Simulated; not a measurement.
# Li4NO (P4/mmm): band structure, by script

The task is a band structure, for Li4NO (P4/mmm).

All numbers are computed with the Python package of the program. Level of theory: DFT PBEsol, plane waves, PAW.

## 1. The system

Symmetry: P4/mmm, No. 123, tetragonal system. The conventional cell has a = 3.313 Å, b = 3.313 Å, c = 4.937 Å, α = 90.00°, β = 90.00°, γ = 90.00°. Around Li (site symmetry 2mm) lie 2 O at 2.03 Å and 2 N at 2.11 Å. Around N (site symmetry 4/mmm) lie 8 Li at 2.11 Å. Around O (site symmetry 4/mmm) lie 8 Li at 2.03 Å.

The script holds or builds the structure itself.

## 2. The code

Contents of bands_li4no.py:

```python
"""Band structure of Li4NO."""

import warnings

import dft
from ase import Atoms
import numpy as np

warnings.simplefilter("ignore", dft.DeckWarning)

atoms = Atoms(
    ["Li", "Li", "Li", "Li", "N", "O"],
    scaled_positions=[
        [0.0, 0.5, 0.26385],
        [0.5, 0.0, 0.73615],
        [0.0, 0.5, 0.73615],
        [0.5, 0.0, 0.26385],
        [0.0, 0.0, 0.0],
        [0.5, 0.5, 0.5],
    ],
    cell=[
        [3.31287, 0.0, 0.0],
        [0.0, 3.31287, 0.0],
        [0.0, 0.0, 4.93652],
    ],
    pbc=True,
)
crystal = dft.Crystal.from_ase(atoms)

# high-symmetry points in fractions of the reciprocal vectors
path = [
    ("G", (0.0, 0.0, 0.0)),
    ("X", (0.0, 0.5, 0.0)),
    ("M", (0.5, 0.5, 0.0)),
    ("G", (0.0, 0.0, 0.0)),
    ("Z", (0.0, 0.0, 0.5)),
    ("R", (0.0, 0.5, 0.5)),
    ("A", (0.5, 0.5, 0.5)),
]
base = (
    crystal.calculation()
    .pseudopotentials("paw")
    .kpoints(mesh=(8, 8, 5), center="gamma")
    .functional(dft.Functional.PBESOL)
    .occupations("cold")
    .band_structure([point for _, point in path], intervals=10)
    .scf(extra_bands=8)
)
outcome = base.run(threads=1)
data = outcome.report

print(f"free energy      {data['free_energy_ev']:.5f} eV")
print(f"per atom         {data['free_energy_ev'] / len(outcome.lattice.sites):.5f} eV")
print(f"SCF iterations   {data['n_iterations']}  (converged: {data['converged']})")

bands = outcome.band_structure()
fermi = bands.fermi_energy_ev
print(f"zero of the bands: {fermi:.3f} eV, the Fermi level found on the SCF mesh")
for spin, channel in enumerate(bands.channels):
    print("channel", spin, "- computed levels within 4 eV of the Fermi level")
    for i, (label, _) in enumerate(path):
        levels = channel.eigenvalues_ev[i * 10] - fermi
        print(f"  {label:3s}", " ".join(f"{e:7.3f}" for e in levels if abs(e) < 4))
```

## 3. The run

The run is started by

```
$ python bands_li4no.py
```

The log of the run:

```text
free energy      -1754.34813 eV
per atom         -292.39136 eV
SCF iterations   9  (converged: True)
zero of the bands: 2.883 eV, the Fermi level found on the SCF mesh
channel 0 - computed levels within 4 eV of the Fermi level
  G    -2.038  -1.711  -1.711   0.053   0.299   0.299   3.953
  X    -2.891  -2.129  -1.873  -1.251  -0.738   0.346
  M    -2.246  -2.246  -2.119  -1.246  -1.246  -0.961   3.968
  G    -2.038  -1.711  -1.711   0.053   0.299   0.299   3.953
  Z    -1.678  -1.519  -1.519  -0.800  -0.000  -0.000
  R    -3.250  -2.969  -1.234  -0.837  -0.333   0.380
  A    -2.406  -2.237  -2.237  -1.527  -1.251  -1.251
```

Wall time 4.5 s (1 thread of Arm Neoverse V1, shared host); peak memory 0.38 GiB.

Lines on the test bed's own set-up are left out of the output.

## 4. What the engine kept of the run

The report of the run holds:

| item | value |
| --- | --- |
| SCF cycles in all | 9 |
| k-points solved | 45 |
| plane waves | 1057 |
| bands | 20 |
| valence electrons | 23 |
| free energy (eV) | -1754.34813 |
| Fermi level (eV) | 2.883 |

## 5. Band structure

The run's results hold a band table, bands.tsv.

From bands.tsv, the levels nearest the Fermi level at the path's corners, in eV from the Fermi level:

```tsv
point	band 8	band 9	band 10	band 11	band 12	band 13	band 14	band 15
Γ	-1.71	-1.71	0.05	0.30	0.30	3.95	5.09	10.41
X	-2.13	-1.87	-1.25	-0.74	0.35	6.64	7.69	9.31
M	-2.25	-2.12	-1.25	-1.25	-0.96	3.97	4.26	11.55
Γ	-1.71	-1.71	0.05	0.30	0.30	3.95	5.09	10.41
Z	-1.52	-1.52	-0.80	0.00	0.00	4.99	5.84	11.00
R	-2.97	-1.23	-0.84	-0.33	0.38	8.04	8.22	8.98
A	-2.24	-2.24	-1.53	-1.25	-1.25	6.14	6.34	8.67
```

## 6. The same input on the command line

The engine's input of that run, saved to a file, gives the whole log.

Contents of input.yaml:

```yaml
crystal:
  lattice:
    - [3.31287, 0.0, 0.0]
    - [0.0, 3.31287, 0.0]
    - [0.0, 0.0, 4.93652]
  atoms:
    - { symbol: Li, position: [0.0, 0.5, 0.26385] }
    - { symbol: Li, position: [0.5, 0.0, 0.73615] }
    - { symbol: Li, position: [0.0, 0.5, 0.73615] }
    - { symbol: Li, position: [0.5, 0.0, 0.26385] }
    - { symbol: "N", position: [0.0, 0.0, 0.0] }
    - { symbol: O, position: [0.5, 0.5, 0.5] }
kpoints:
  mp_grid: { grid: [8, 8, 5], shift: [0.0, 0.0, 0.0] }
  band_path:
    path:
      - [0.0, 0.0, 0.0]
      - [0.0, 0.5, 0.0]
      - [0.5, 0.5, 0.0]
      - [0.0, 0.0, 0.0]
      - [0.0, 0.0, 0.5]
      - [0.0, 0.5, 0.5]
      - [0.5, 0.5, 0.5]
    npoints: 10
hamiltonian:
  xc: pbesol
  pseudopotentials: { kind: paw }
scf:
  n_extra_bands: 8
  occupations: { method: cold }
```

The run is started by

```
$ dft run input.yaml --threads 1 --pin off --max-ram 3072MiB --backend cpu --events-out ev --progress --plain --runs-dir out
```

The log of the run, shortened:

```text
Warning: RAYON_NUM_THREADS=1 ignored (pool sized by the plan → 1); use --threads N
scf.n_extra_bands = 8 over 12 filled bands (N_el = 23.0): the run solves 20 bands
[...]
Pseudopotentials: kind: paw
Pseudopotential: Li, paw, valence charge 3, recommended cutoff 420 eV (normal), Li.paw
Pseudopotential: N, paw, valence charge 5, recommended cutoff 420 eV (normal), N.paw
Pseudopotential: O, paw, valence charge 6, recommended cutoff 420 eV (normal), O.paw
Functional definition: PBEsol
[...]
Crystal: 6 atoms, lattice volume = 54.179 Å³
Basis set: ecut = 420 eV, 1057 PW (Γ)
Bands: 20, of which v1, the nominal top of the filled ones, is band 12 counted from 1 (11 counted from 0)
Symmetry: 16 space group operations
Space group: P4/mmm (ITA 123), of the structure as read, at distance tolerance 3.8e-5 Å
k-points: 45 of 320
[...]
SCF iter   1: F=—  HF=-1754.381762 eV  |F-HF|=—  |Δ(HF+E_count)|=         —  Δρ=1.22e-2  dr2=1.09e-1  ethr=1.77e-3  ⟨swp⟩=5.1  Hψ=3734  notcnv=0
[...]
SCF iter   9: F=-1754.348133 eV  HF=-1754.348133 eV  |F-HF|=2.31e-10  |Δ(HF+E_count)|=   1.66e-8  S|Δr|=    0.00e0  Δρ=1.47e-6  dr2=1.24e-9  ethr=4.35e-10  ⟨swp⟩=5.9  Hψ=2746  notcnv=0
[...]
NSCF: frozen V_eff on 61 k-points
SCF converged after 9 iterations
Stability not checked: this state was not tested for a lower state beside it, because cold or Methfessel-Paxton smearing, or corrected tetrahedra, fill the levels in a way that the test cannot read (fill_not_monotonic; see scf.lower_state_search)
Free energy (F): -1754.348133 eV
[...]
E sigma→0 (E₀):  -1754.345892 eV
Entropy (-TS):   -0.006724 eV (-1.121 meV/atom)
Fermi energy:    2.883259 eV
[...]
--- Band table (eV; the first three rows and the last of 45) ---
  k-point 0: bands = ["-40.0767", "-39.9902", "-39.8632", "-39.8017", "-13.0581", "-8.8023", "0.8451", "1.1722", "1.1722", "2.9359", "3.1822", "3.1822", "6.8359", "7.9717", "13.2883", "13.2883", "13.6157", "15.4018", "15.4018", "15.8831"]
[...]
```

It took 4 s on 1 thread of Arm Neoverse V1, shared host; peak memory 0.3 GiB.

Script and command line differ by 0.000 meV in the energy.

## 7. What came out

```
         quantity                              value
      free energy  -1754.3481 eV (-292.3914 eV/atom)
bands on the path              cross the Fermi level
```

In words: Bands cross the Fermi level along the path, so it is a metal at this level. What to keep in mind:
- The cell holds an odd number of electrons and is run without spin, so a magnetic state may lie lower.
- For a metal this k-point mesh is coarse: on a finer one energies can move by several to tens of meV an atom and pressures by half a GPa or more, differences at one mesh by less.
- The structure comes from a database of computed cells and needn't be a stable or known phase.
- Levels are Kohn-Sham eigenvalues on this mesh.
